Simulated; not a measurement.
# Ta3Ru: scans of the energy surface, part 2 of 2

Aim: for Ta3Ru, disturb the structure and relax it again and break the symmetry and see whether a relaxation comes back.

DFT PBEsol, scalar-relativistic, plane waves, PAW.

## 8. Relaxing from there

input.yaml

```yaml
crystal:
  lattice:
    - [1.3846523458, -2.1133530114, 0.3550969002]
    - [1.729812565, 2.3567504061, -0.1293390118]
    - [0.6039398517, -0.9138654821, 9.63258911]
  atoms:
    - { symbol: Ta, position: [0.5673050054, 0.6617958591, 0.7935424116] }
    - { symbol: Ta, position: [-0.1035233006, -0.0659760547, 0.4940733641] }
    - { symbol: Ta, position: [0.5566536064, 0.4743963814, 0.2480747182] }
    - { symbol: Ru, position: [-0.0204353113, -0.0702161859, -0.0356904939] }
basis:
  ecutwfc: 420
kpoints:
  mp_grid: { grid: [12, 12, 4] }
hamiltonian:
  xc: pbesol
scf:
  occupations: { method: gaussian, width: 0.15 }
output:
  forces: true
  stress: true
  eigenvalues: true
relax:
  adjacent_minimum: "off"
  f_tol: 0.01
  max_steps: 80
  cell: { stress_tol: 0.1 }
```

The run is started by

```sh
$ dft run input.yaml --threads 2 --pin off --max-ram 5120MiB --backend cpu --events-out ev --progress --plain --runs-dir out
```

What it wrote:

```text
Warning: RAYON_NUM_THREADS=2 ignored (pool sized by the plan → 2); use --threads N
Engine: dft, aarch64-unknown-linux-gnu
Pseudopotentials: kind: paw
Pseudopotential: Ta, paw, valence charge 13, recommended cutoff 420 eV (normal), Ta.paw
Pseudopotential: Ru, paw, valence charge 16, recommended cutoff 420 eV (normal), Ru.paw
Functional definition: PBEsol
  exchange = pbesol_x
  correlation = pbesol_c
Crystal: 4 atoms, lattice volume = 65.582 Å³
Basis set: ecut = 420 eV, 1281 PW (Γ), exchange–correlation on 36×40×144 points (8 copies of the dense FFT grid, shifted against one another)
Bands: 33, of which v1, the nominal top of the filled ones, is band 28 counted from 1 (27 counted from 0)
Symmetry: 1 space group operations
Space group: P1 (ITA 1), of the structure as read, at distance tolerance 4.0e-5 Å
k-points: 292 of 576 (time reversal used)
Non-local potential: Ta, projectors of the file, l = 0: 3, l = 1: 2, l = 2: 2, l = 3: 1
Non-local potential: Ru, projectors of the file, l = 0: 3, l = 1: 2, l = 2: 2, l = 3: 1
PAW form: soft (Blöchl's): semilocal exchange-correlation on the pseudo side does not see the compensation charge
PAW frozen core: Ta, regenerated for the run's functional, and the local potential with it (the file was generated under x = pbe(κ = 0.804, μ = 0.2195149727645171), c = pbe(β = 0.06672455060314922))
PAW frozen core: Ru, regenerated for the run's functional, and the local potential with it (the file was generated under x = pbe(κ = 0.804, μ = 0.2195149727645171), c = pbe(β = 0.06672455060314922))
PAW one-centre angular grid: Ta, 590 points (default); XC on 64 Gauss nodes
PAW one-centre angular grid: Ru, 590 points (default); XC on 64 Gauss nodes
Initial density: superposition of atomic densities (neutral atoms: chi_scale 0, normalization atom), corrected by the library's trained network
Initial wavefunctions: pseudopotential atomic-orbital guess
Functional: x = pbesol(κ = 0.804, μ = 0.12345679012345678), c = pbesol(β = 0.046)
SCF iter   1: F=—  HF=-35232.045800 eV  |F-HF|=—  |Δ(HF+E_count)|=         —  Δρ=1.58e-2  dr2=6.24e-1  ethr=1.77e-3  ⟨swp⟩=4.7  Hψ=34800  notcnv=0
preconditioner: auto → Kerker (q_TF=auto, 2.649 Å⁻¹)  [metal: Δε(μ)=0.002 eV  Ē_g=4.925 eV  σ=0.150 eV  W_gap=0.01  n_scr=14 (ndim 8)  ℏωp=22.0 eV  f_vac=0.000  D(μ)=3.34/eV (n_scr^D=34)]
SCF iter   2: F=—  HF=-35232.013054 eV  |F-HF|=—  |Δ(HF+E_count)|=   3.27e-2  Δρ=8.00e-3  dr2=1.86e-1  ethr=1.13e-3  ⟨swp⟩=1.0  Hψ=11972  notcnv=0
SCF iter   3: F=—  HF=-35231.999642 eV  |F-HF|=—  |Δ(HF+E_count)|=   1.34e-2  Δρ=1.09e-3  dr2=2.89e-3  ethr=3.38e-4  ⟨swp⟩=1.0  Hψ=9518  notcnv=0
SCF iter   4: F=—  HF=-35231.999438 eV  |F-HF|=—  |Δ(HF+E_count)|=   2.04e-4  Δρ=2.91e-4  dr2=1.78e-4  ethr=5.26e-6  ⟨swp⟩=2.5  Hψ=14377  notcnv=0
SCF iter   5: F=—  HF=-35231.999418 eV  |F-HF|=—  |Δ(HF+E_count)|=   1.94e-5  Δρ=6.92e-5  dr2=6.68e-6  ethr=3.24e-7  ⟨swp⟩=2.3  Hψ=14275  notcnv=0
SCF iter   6: F=—  HF=-35231.999419 eV  |F-HF|=—  |Δ(HF+E_count)|=   3.08e-7  Δρ=2.18e-5  dr2=3.37e-7  ethr=1.21e-8  ⟨swp⟩=2.2  Hψ=14092  notcnv=0
SCF iter   7: F=-35231.999419 eV  HF=-35231.999419 eV  |F-HF|=2.30e-8  |Δ(HF+E_count)|=   6.11e-8  Δρ=4.37e-6  dr2=2.99e-8  ethr=1.82e-10  ⟨swp⟩=7.3  Hψ=40897  notcnv=0
SCF 1 converged in 7 iterations: F = -35231.999419 eV  dr2 = 2.99e-8
relax step   1: F+E_penalty+E_count = -35231.99941852 eV  Δ(F+E_penalty+E_count) = +0.000e0 eV  max|allowed force component| = 9.485e0 eV/Å  Δτ_max = 0.0000 Å  P = +36.942 GPa  Ω = 65.582 Å³  (7 SCF iters, dr2 threshold 1.00e-7 eV, accepted)
Crystal: 4 atoms, lattice volume = 69.593 Å³
Basis set: ecut = 420 eV, 1367 PW (Γ), exchange–correlation on 36×40×144 points (8 copies of the dense FFT grid, shifted against one another)
Initial density: handed on by an earlier stage of this run
Initial wavefunctions: those handed on with the density
SCF iter   1: F=—  HF=-35234.805576 eV  |F-HF|=—  |Δ(HF+E_count)|=         —  Δρ=3.20e-2  dr2=6.63e0  ethr=3.10e-3  ⟨swp⟩=7.9  Hψ=43045  notcnv=0
preconditioner: auto → Kerker (q_TF=auto, 2.623 Å⁻¹)  [metal: Δε(μ)=0.003 eV  Ē_g=4.414 eV  σ=0.150 eV  W_gap=0.01  n_scr=18 (ndim 8)  ℏωp=21.3 eV  f_vac=0.000  D(μ)=3.92/eV (n_scr^D=42)]
SCF iter   2: F=—  HF=-35234.574329 eV  |F-HF|=—  |Δ(HF+E_count)|=   2.31e-1  Δρ=1.73e-2  dr2=1.97e0  ethr=3.10e-3  ⟨swp⟩=1.0  Hψ=11974  notcnv=0
SCF iter   3: F=—  HF=-35234.458361 eV  |F-HF|=—  |Δ(HF+E_count)|=   1.16e-1  Δρ=2.68e-3  dr2=2.03e-2  ethr=3.10e-3  ⟨swp⟩=2.1  Hψ=12198  notcnv=0
SCF iter   4: F=—  HF=-35234.455838 eV  |F-HF|=—  |Δ(HF+E_count)|=   2.52e-3  Δρ=7.20e-4  dr2=5.31e-4  ethr=3.68e-5  ⟨swp⟩=2.0  Hψ=12614  notcnv=0  defer=59
SCF iter   5: F=—  HF=-35234.455767 eV  |F-HF|=—  |Δ(HF+E_count)|=   7.06e-5  Δρ=1.60e-4  dr2=2.01e-5  ethr=9.66e-7  ⟨swp⟩=2.0  Hψ=16814  notcnv=0  defer=59
SCF iter   6: F=—  HF=-35234.455764 eV  |F-HF|=—  |Δ(HF+E_count)|=   3.11e-6  Δρ=3.73e-5  dr2=1.09e-6  ethr=3.66e-8  ⟨swp⟩=2.5  Hψ=15689  notcnv=0  defer=100
SCF iter   7: F=-35234.455764 eV  HF=-35234.455764 eV  |F-HF|=1.32e-7  |Δ(HF+E_count)|=   1.96e-7  Δρ=1.04e-5  dr2=1.56e-7  ethr=7.27e-10  ⟨swp⟩=7.3  Hψ=42939  notcnv=0
SCF 2 converged in 7 iterations: F = -35234.455764 eV  dr2 = 1.56e-7
relax step   2: F+E_penalty+E_count = -35234.45576376 eV  Δ(F+E_penalty+E_count) = -2.456e0 eV  max|allowed force component| = 3.019e0 eV/Å  Δτ_max = 0.1304 Å  P = +2.562 GPa  Ω = 69.593 Å³  energy of the carried Pulay correction = -1.639e-3 eV  (7 SCF iters, dr2 threshold 4.00e-7 eV, accepted)
Crystal: 4 atoms, lattice volume = 66.891 Å³
Basis set: ecut = 420 eV, 1303 PW (Γ), exchange–correlation on 36×40×144 points (8 copies of the dense FFT grid, shifted against one another)
SCF iter   1: F=—  HF=-35235.520989 eV  |F-HF|=—  |Δ(HF+E_count)|=         —  Δρ=3.36e-2  dr2=3.79e0  ethr=3.10e-3  ⟨swp⟩=8.0  Hψ=43938  notcnv=0
preconditioner: auto → Kerker (q_TF=auto, 2.641 Å⁻¹)  [metal: Δε(μ)=0.003 eV  Ē_g=4.405 eV  σ=0.150 eV  W_gap=0.01  n_scr=16 (ndim 8)  ℏωp=21.8 eV  f_vac=0.000  D(μ)=3.58/eV (n_scr^D=40)]
SCF iter   2: F=—  HF=-35235.372385 eV  |F-HF|=—  |Δ(HF+E_count)|=   1.49e-1  Δρ=1.52e-2  dr2=9.82e-1  ethr=3.10e-3  ⟨swp⟩=1.2  Hψ=12023  notcnv=0
SCF iter   3: F=—  HF=-35235.319059 eV  |F-HF|=—  |Δ(HF+E_count)|=   5.33e-2  Δρ=2.76e-3  dr2=1.36e-2  ethr=1.78e-3  ⟨swp⟩=1.1  Hψ=9505  notcnv=0  defer=2
SCF iter   4: F=—  HF=-35235.316953 eV  |F-HF|=—  |Δ(HF+E_count)|=   2.11e-3  Δρ=6.99e-4  dr2=1.54e-3  ethr=2.48e-5  ⟨swp⟩=2.0  Hψ=12560  notcnv=0  defer=2
SCF iter   5: F=—  HF=-35235.316833 eV  |F-HF|=—  |Δ(HF+E_count)|=   1.20e-4  Δρ=2.57e-4  dr2=5.67e-5  ethr=2.80e-6  ⟨swp⟩=1.8  Hψ=12011  notcnv=0  defer=2
SCF iter   6: F=—  HF=-35235.316822 eV  |F-HF|=—  |Δ(HF+E_count)|=   1.08e-5  Δρ=6.19e-5  dr2=7.77e-6  ethr=1.03e-7  ⟨swp⟩=2.0  Hψ=13773  notcnv=0  defer=153
SCF iter   7: F=-35235.316821 eV  HF=-35235.316822 eV  |F-HF|=2.34e-7  |Δ(HF+E_count)|=   5.24e-7  Δρ=1.40e-5  dr2=2.86e-7  ethr=7.27e-10  ⟨swp⟩=6.4  Hψ=43069  notcnv=0
SCF 3 converged in 7 iterations: F = -35235.316821 eV  dr2 = 2.86e-7
relax step   3: F+E_penalty+E_count = -35235.31682127 eV  Δ(F+E_penalty+E_count) = -8.611e-1 eV  max|allowed force component| = 1.727e0 eV/Å  Δτ_max = 0.1206 Å  P = +4.539 GPa  Ω = 66.891 Å³  energy of the carried Pulay correction = -5.459e-4 eV  (7 SCF iters, dr2 threshold 4.00e-7 eV, accepted)
[... from here on, the SCF cycles and remarks between the steps are left out ...]
relax step   4: F+E_penalty+E_count = -35235.68349446 eV  Δ(F+E_penalty+E_count) = -3.667e-1 eV  max|allowed force component| = 5.439e-1 eV/Å  Δτ_max = 0.1199 Å  P = +6.799 GPa  Ω = 65.482 Å³  energy of the carried Pulay correction = +4.230e-5 eV  (7 SCF iters, dr2 threshold 4.00e-7 eV, accepted)
relax step   5: F+E_penalty+E_count = -35235.90104697 eV  Δ(F+E_penalty+E_count) = -2.176e-1 eV  max|allowed force component| = 3.080e-1 eV/Å  Δτ_max = 0.1234 Å  P = +1.605 GPa  Ω = 66.475 Å³  energy of the carried Pulay correction = -3.736e-4 eV  (6 SCF iters, dr2 threshold 4.00e-7 eV, accepted)
relax step   6: F+E_penalty+E_count = -35236.00081391 eV  Δ(F+E_penalty+E_count) = -9.977e-2 eV  max|allowed force component| = 4.924e-1 eV/Å  Δτ_max = 0.1701 Å  P = -0.781 GPa  Ω = 66.831 Å³  energy of the carried Pulay correction = -5.208e-4 eV  (6 SCF iters, dr2 threshold 4.00e-7 eV, accepted)
relax step   7: F+E_penalty+E_count = -35236.27381507 eV  Δ(F+E_penalty+E_count) = -2.730e-1 eV  max|allowed force component| = 3.053e-1 eV/Å  Δτ_max = 0.1662 Å  P = -1.136 GPa  Ω = 66.638 Å³  energy of the carried Pulay correction = -4.409e-4 eV  (6 SCF iters, dr2 threshold 4.00e-7 eV, accepted)
relax step   8: F+E_penalty+E_count = -35236.34855871 eV  Δ(F+E_penalty+E_count) = -7.474e-2 eV  max|allowed force component| = 3.350e-1 eV/Å  Δτ_max = 0.1276 Å  P = +0.901 GPa  Ω = 65.911 Å³  energy of the carried Pulay correction = -1.380e-4 eV  (6 SCF iters, dr2 threshold 4.00e-7 eV, accepted)
relax step   9: F+E_penalty+E_count = -35236.37239416 eV  Δ(F+E_penalty+E_count) = -2.384e-2 eV  max|allowed force component| = 7.748e-2 eV/Å  Δτ_max = 0.0727 Å  P = -0.567 GPa  Ω = 66.337 Å³  energy of the carried Pulay correction = -3.160e-4 eV  (6 SCF iters, dr2 threshold 4.00e-7 eV, accepted)
relax step  10: F+E_penalty+E_count = -35236.37418027 eV  Δ(F+E_penalty+E_count) = -1.786e-3 eV  max|allowed force component| = 1.115e-2 eV/Å  Δτ_max = 0.0159 Å  P = +0.063 GPa  Ω = 66.160 Å³  energy of the carried Pulay correction = -2.423e-4 eV  (6 SCF iters, dr2 threshold 4.00e-7 eV, accepted)
relax step  11: F+E_penalty+E_count = -35236.37422645 eV  Δ(F+E_penalty+E_count) = -4.618e-5 eV  max|allowed force component| = 4.710e-3 eV/Å  Δτ_max = 0.0014 Å  P = -0.014 GPa  Ω = 66.174 Å³  energy of the carried Pulay correction = -2.479e-4 eV  (6 SCF iters, dr2 threshold 8.66e-8 eV, accepted)
relax step  12: F+E_penalty+E_count = -35236.40016738 eV  Δ(F+E_penalty+E_count) = -2.594e-2 eV  max|allowed force component| = 4.527e-3 eV/Å  Δτ_max = 0.0000 Å  P = +0.526 GPa  Ω = 66.174 Å³  stress off target by 1.51e0 GPa  SCF on the basis re-selected at this cell (its energy is not comparable with the rows above)  (7 SCF iters)
relax step  13: F+E_penalty+E_count = -35236.40229911 eV  Δ(F+E_penalty+E_count) = -2.132e-3 eV  max|allowed force component| = 1.028e-3 eV/Å  Δτ_max = 0.0019 Å  P = +0.021 GPa  Ω = 66.330 Å³  energy of the carried Pulay correction = -5.307e-5 eV  (6 SCF iters, dr2 threshold 4.00e-7 eV, accepted)
relax step  14: F+E_penalty+E_count = -35236.40233580 eV  Δ(F+E_penalty+E_count) = -3.669e-5 eV  max|allowed force component| = 5.261e-4 eV/Å  Δτ_max = 0.0002 Å  P = +0.001 GPa  Ω = 66.339 Å³  energy of the carried Pulay correction = -5.575e-5 eV  (6 SCF iters, dr2 threshold 4.79e-8 eV, accepted)
iter 1 solved again at ethr=9.42e-8 eV; its pass at ethr=3.10e-3 eV (dr2=5.18e-5 eV) is discarded
SCF iter   1: F=—  HF=-35236.402383 eV  |F-HF|=—  |Δ(HF+E_count)|=         —  Δρ=9.86e-5  dr2=1.50e-7  ethr=9.42e-8  ⟨swp⟩=3.6  Hψ=62105  notcnv=0
preconditioner: auto → Kerker (q_TF=auto, 2.644 Å⁻¹)  [metal: Δε(μ)=0.012 eV  Ē_g=4.609 eV  σ=0.150 eV  W_gap=0.05  n_scr=18 (ndim 8)  ℏωp=21.9 eV  f_vac=0.000  D(μ)=4.43/eV (n_scr^D=50)]
SCF iter   2: F=—  HF=-35236.402398 eV  |F-HF|=—  |Δ(HF+E_count)|=   1.44e-5  Δρ=5.01e-5  dr2=3.80e-8  ethr=2.72e-10  ⟨swp⟩=2.1  Hψ=12594  notcnv=0
SCF iter   3: F=—  HF=-35236.402398 eV  |F-HF|=—  |Δ(HF+E_count)|=   1.08e-7  Δρ=2.46e-6  dr2=6.60e-10  ethr=6.91e-11  ⟨swp⟩=1.0  Hψ=9645  notcnv=0
iter 4 did not close the SCF: its close was put off for the readings that it lacked (scf_convergence_deferred on its scf_iter line)
SCF iter   4: F=-35236.402398 eV  HF=-35236.402398 eV  |F-HF|=2.91e-11  |Δ(HF+E_count)|=  2.26e-10  Δρ=2.16e-7  dr2=4.16e-11  ethr=1.20e-12  ⟨swp⟩=1.3  Hψ=10300  notcnv=0
iter 5 did not close the SCF: its close was put off for the readings that it lacked (scf_convergence_deferred on its scf_iter line)
SCF iter   5: F=-35236.402398 eV  HF=-35236.402398 eV  |F-HF|=1.46e-11  |Δ(HF+E_count)|=    0.00e0  Δρ=5.34e-8  dr2=4.10e-12  ethr=1.00e-12  ⟨swp⟩=1.0  Hψ=9636  notcnv=0
iter 6 did not close the SCF: its close was put off for the readings that it lacked (scf_convergence_deferred on its scf_iter line)
SCF iter   6: F=-35236.402398 eV  HF=-35236.402398 eV  |F-HF|=0.00e0  |Δ(HF+E_count)|=  1.46e-11  Δρ=1.16e-8  dr2=4.79e-13  ethr=1.00e-12  ⟨swp⟩=1.0  Hψ=9636  notcnv=0
iter 7 did not close the SCF: its close was put off for the readings that it lacked (scf_convergence_deferred on its scf_iter line)
SCF iter   7: F=-35236.402398 eV  HF=-35236.402398 eV  |F-HF|=0.00e0  |Δ(HF+E_count)|=    0.00e0  Δρ=3.75e-9  dr2=5.15e-14  ethr=1.00e-12  ⟨swp⟩=1.0  Hψ=9636  notcnv=0
SCF iter   8: F=-35236.402398 eV  HF=-35236.402398 eV  |F-HF|=7.28e-12  |Δ(HF+E_count)|=    0.00e0  Δρ=1.23e-9  dr2=4.46e-15  ethr=1.00e-12  ⟨swp⟩=1.9  Hψ=21105  notcnv=0
SCF 15 converged in 8 iterations: F = -35236.402398 eV  dr2 = 4.46e-15
relax step  15: F+E_penalty+E_count = -35236.40239775 eV  Δ(F+E_penalty+E_count) = -6.195e-5 eV  max|allowed force component| = 5.133e-4 eV/Å  Δτ_max = 0.0000 Å  P = +0.000 GPa  Ω = 66.339 Å³  stress off target by 5.16e-3 GPa  SCF on the basis re-selected at this cell (its energy is not comparable with the rows above)  (8 SCF iters)
basis re-selected at this cell: Δ(F+E_penalty+E_count) = -6.195e-5 eV, ΔP = -0.000 GPa vs the last step (what re-selecting the basis moved, of the pressure what is left beyond the Pulay correction that the steps carried, after the strain that the cell walked since its last selection, with what the two solves' SCF thresholds leave and, on support functions, any second-order correction that the steps lacked; it is no measure of the basis error at this ecutwfc). This SCF's stress stands 5.16e-3 GPa from its target on what of the cell is left free (relax.cell.stress_tol is 1.00e-1 GPa) and its largest allowed force component is 5.13e-4 eV/Å (relax.f_tol is 1.00e-2 eV/Å): within both
SCF converged after 8 iterations
Free energy (F): -35236.402398 eV
Harris-Foulkes:  -35236.402398 eV  (|F-HF|=7.28e-12)
Internal energy: -35236.352552 eV  (E = F + TS)
E sigma→0 (E₀):  -35236.377475 eV
Entropy (-TS):   -0.049846 eV (-12.461 meV/atom)
Fermi energy:    20.059260 eV
--- Per-component energies (eV) ---
  E_band       = -370.492150
  E_kinetic    = 1615.151968
  E_local      = -3256.151603  (includes V_loc(G=0)·N_el)
  E_nonlocal   = 398.513235
  E_hartree    = 1146.126717
  E_xc         = -841.320129
  E_vxc        = -851.256514  (∫ρ·V_xc dr)
  E_paw        = -28217.854380  (= ΣΔE_a)
  E_vpaw       = -569.002895  (= ΣTr[D̂ρ^β])
  E_aug_tail   = 0.000227  (compensation charges beyond the density's cutoff)
  E_ewald      = -6081.712822
  E_core_change = 0.894235  (= ΣΔE_core)
  E_smearing   = -0.049846  (= −TS)
  E_closure    = 0.000000  (closes the sum)
  Σ components = -35236.402398   (vs F -35236.402398, Δ=0.00e0)
--- Forces (eV/Å), atoms counted from 1 ---
  atom   1  Ta     0.00002813    -0.00001173     0.00050500
  atom   2  Ta    -0.00003941    -0.00000559     0.00000285
  atom   3  Ta     0.00007550     0.00001175    -0.00051329
  atom   4  Ru    -0.00006422     0.00000557     0.00000544
  max |Σ_I F_I| component: 1.14e-9 eV/Å
--- Stress (GPa, compression-positive) ---
        0.000670      -0.001409      -0.001992
       -0.001409       0.003936       0.001785
       -0.001992       0.001785      -0.003162
  P = ⅓ Tr σ = 0.0005 GPa (0.005 kbar)
--- Band table (eV; the first three rows and the last of 292) ---
  k-point 0: bands = ["-52.6279", "-47.2877", "-47.2830", "-46.9389", "-22.7490", "-22.5402", "-22.3376", "-14.2128", "-13.9379", "-13.5029", "-13.4589", "-13.2595", "-13.2589", "-13.2484", "-13.0511", "-12.9318", "11.8636", "14.0782", "14.5423", "14.8407", "16.5431", "17.9540", "18.6747", "18.7209", "19.0115", "19.1387", "19.6159", "19.9464", "20.3517", "21.0272", "22.0543", "22.2936", "22.9685"]
  k-point 1: bands = ["-52.6279", "-47.2886", "-47.2821", "-46.9389", "-22.7490", "-22.5402", "-22.3376", "-14.2290", "-13.9134", "-13.5079", "-13.4532", "-13.2594", "-13.2590", "-13.2567", "-13.0518", "-12.9318", "12.0553", "13.4051", "14.7856", "15.0562", "16.5508", "17.9935", "18.5249", "18.7058", "19.2553", "19.2967", "19.6162", "20.2413", "20.2490", "20.9150", "21.4904", "21.8185", "23.2021"]
  k-point 2: bands = ["-52.6279", "-47.2894", "-47.2813", "-46.9389", "-22.7490", "-22.5402", "-22.3376", "-14.2433", "-13.8905", "-13.5121", "-13.4484", "-13.2655", "-13.2594", "-13.2590", "-13.0525", "-12.9318", "12.5514", "12.6579", "14.8289", "15.2320", "16.5587", "18.0356", "18.4155", "18.7020", "19.5428", "19.5823", "19.6165", "20.0987", "20.3943", "21.0662", "21.1148", "21.1670", "23.3163"]
  k-point 291: bands = ["-52.5684", "-47.1729", "-47.1685", "-46.8285", "-22.7497", "-22.7137", "-22.6735", "-14.3972", "-14.3407", "-13.9771", "-13.9627", "-13.9145", "-13.8950", "-13.7050", "-13.4844", "-13.1980", "15.0747", "15.3479", "15.3782", "15.8791", "16.2862", "16.3038", "16.6456", "18.8275", "19.4763", "19.5742", "20.7161", "21.2320", "22.6072", "23.0594", "23.1188", "23.7586", "24.4146"]
--- Relaxed structure (13 steps of the walk, 13 accepted, 2 SCFs on fresh bases) ---
  F+E_penalty+E_count = -35236.40239775 eV   max|allowed force component| = 5.133e-4 eV/Å   (the final SCF, on the basis selected at the relaxed cell)
  cell:  # Å, volume = 66.3387 Å³
    - [1.638838837911184, -2.314706098999126, 4.37634274724763e-6]
    - [1.639707178613251, 2.314142647184766, -0.00035243922487769586]
    - [0.0010873743115578094, 0.000406783456529336, 8.74264541657353]
  atoms:
    - { symbol: Ta, position: [0.5000009568595012, 0.49999898261742165, 0.7636828939211837] }
    - { symbol: Ta, position: [-3.1538194388800204e-7, 3.8910128391501063e-7, 0.4999999888572031] }
    - { symbol: Ta, position: [0.4999968422099282, 0.49999868531756675, 0.23631715278739243] }
    - { symbol: Ru, position: [2.5162125145299724e-6, 1.9428637279317797e-6, -3.5565778713362715e-8] }
```

It took 7.4 min on 2 threads of Arm Neoverse V1, shared host; peak memory 0.73 GiB.

Step by step:

| step | energy from step 1 (eV/cell) | largest force component (eV/Å) | pressure (GPa) | volume (Å³) |
| --- | --- | --- | --- | --- |
| 1 | 0.0000 | 9.4848 | 36.94 | 65.58 |
| 2 | -2.4563 | 3.0190 | 2.56 | 69.59 |
| 3 | -3.3174 | 1.7274 | 4.54 | 66.89 |
| 4 | -3.6841 | 0.5439 | 6.80 | 65.48 |
| 5 | -3.9016 | 0.3080 | 1.60 | 66.48 |
| 6 | -4.0014 | 0.4924 | -0.78 | 66.83 |
| 7 | -4.2744 | 0.3053 | -1.14 | 66.64 |
| 8 | -4.3491 | 0.3350 | 0.90 | 65.91 |
| 9 | -4.3730 | 0.0775 | -0.57 | 66.34 |
| 10 | -4.3748 | 0.0112 | 0.06 | 66.16 |
| 11 | -4.3748 | 0.0047 | -0.01 | 66.17 |
| 12 | -4.4007 | 0.0045 | 0.53 | 66.17 |
| 13 | -4.4029 | 0.0010 | 0.02 | 66.33 |
| 14 | -4.4029 | 0.0005 | 0.00 | 66.34 |
| 15 | -4.4030 | 0.0005 | 0.00 | 66.34 |

Step 1 is the start. Steps 12, 15 each repeat the geometry before them on a plane-wave basis chosen anew, so the energy can jump there without any move.

|  | before | after | change |
| --- | --- | --- | --- |
| a (Å) | 2.551 | 2.836 | +11.2 % |
| b (Å) | 2.926 | 2.836 | -3.1 % |
| c (Å) | 9.695 | 8.743 | -9.8 % |
| α (°) | 94.76 | 90.00 | -5.0 % |
| β (°) | 75.51 | 90.00 | +19.2 % |
| γ (°) | 110.64 | 109.38 | -1.1 % |
| volume (Å³/atom) | 16.40 | 16.58 | +1.2 % |
| shortest distance (Å) | 2.130 | 2.637 | +23.8 % |
| space group (0.01 Å) | P1 | Cmmm | changed |

## 9. What came out

This closing draws on all 2 parts. Changes of volume or cell count from the first structure of part 1.

| quantity | value |
| --- | --- |
| cost of the disturbance (symmetry broken, then relaxed, step 6) | 1100.7 meV/atom |
| end of the relaxation, from the reference (symmetry broken, then relaxed, step 6) | -0.1 meV/atom |
| final space group (symmetry broken, then relaxed, step 6) | Cmmm (tolerance 0.05 Å; reference Cmmm) |
| volume change (symmetry broken, then relaxed, step 6) | +0.09 % |

What this shows: Symmetry broken, then relaxed, step 6: the relaxation returns to the undisturbed structure, within 1.5 meV/atom: a sign of a true local minimum against this disturbance. The runs treat Ta without spin-orbit coupling.
